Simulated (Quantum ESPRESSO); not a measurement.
Write the native input for Quantum ESPRESSO 7.5 that does the following.

```
Task                : single point
Functional          : PBE
Potentials or basis : SSSP 1.3 efficiency PBE
Cutoff              : 816 eV
Density cutoff      : 5987 eV
k mesh              : 10 × 10 × 10
Occupations         : fermi-dirac, width 0.05 eV
Spin                : no spin polarisation
Mixing beta         : 0.5
Most SCF iterations : 120
SCF threshold       : 4e-10 Ry
```

The system is HfB.

```
Hf B
1.0
     0.00000    2.31000    2.31000
     2.31000    0.00000    2.31000
     2.31000    2.31000    0.00000
Hf B
1 1
Cartesian
  2.3100 2.3100 2.3100
  0.0000 0.0000 0.0000
```

These files were run (other wordings do the same):

pw.in

```
&CONTROL
  calculation = 'scf'
  prefix = 'pwscf'
  outdir = './tmp'
  pseudo_dir = './pseudo'
  tprnfor = .true.
  tstress = .true.
  disk_io = 'low'
/
&SYSTEM
  ibrav = 0
  nat = 2
  ntyp = 2
  ecutwfc = 60
  ecutrho = 440
  nbnd = 13
  occupations = 'smearing'
  smearing = 'fd'
  degauss = 0.00367493
/
&ELECTRONS
  conv_thr = 4d-10
  electron_maxstep = 120
  mixing_beta = 0.5
/
ATOMIC_SPECIES
Hf   178.4900 Hf-sp.oncvpsp.upf
B     10.8100 b_pbe_v1.4.uspp.F.UPF
CELL_PARAMETERS angstrom
   0.0000000000    2.3100000000    2.3100000000
   2.3100000000    0.0000000000    2.3100000000
   2.3100000000    2.3100000000    0.0000000000
ATOMIC_POSITIONS crystal
Hf     0.5000000000    0.5000000000    0.5000000000
B      0.0000000000    0.0000000000    0.0000000000
K_POINTS automatic
10 10 10 0 0 0
```

pp_density.in

```
&INPUTPP
  prefix = 'pwscf'
  outdir = './tmp'
  filplot = 'density.dat'
  plot_num = 0
/
&PLOT
  nfile = 1
  filepp(1) = 'density.dat'
  iflag = 3
  output_format = 6
  fileout = 'density.cube'
/
```

pp_potential.in

```
&INPUTPP
  prefix = 'pwscf'
  outdir = './tmp'
  filplot = 'potential.dat'
  plot_num = 11
/
&PLOT
  nfile = 1
  filepp(1) = 'potential.dat'
  iflag = 3
  output_format = 6
  fileout = 'potential.cube'
/
```

Potentials or basis: SSSP 1.3 efficiency PBE.

Launch:

```sh
$ OMP_NUM_THREADS=1 pw.x -in pw.in > pw.out
$ OMP_NUM_THREADS=1 pp.x -in pp_density.in > pp_density.out
$ OMP_NUM_THREADS=1 pp.x -in pp_potential.in > pp_potential.out
```

It gave:

- Pressure: 30.7 GPa
- Band gap on the k mesh: none (metal or under the smearing width)

Caveat: the pressure on the cell as given is tens of GPa.

Run time: 35 s on 1 thread of AMD EPYC 7R43 64-Core Processor (Zen 3), with other jobs on the host, peak memory 0.11 GiB.
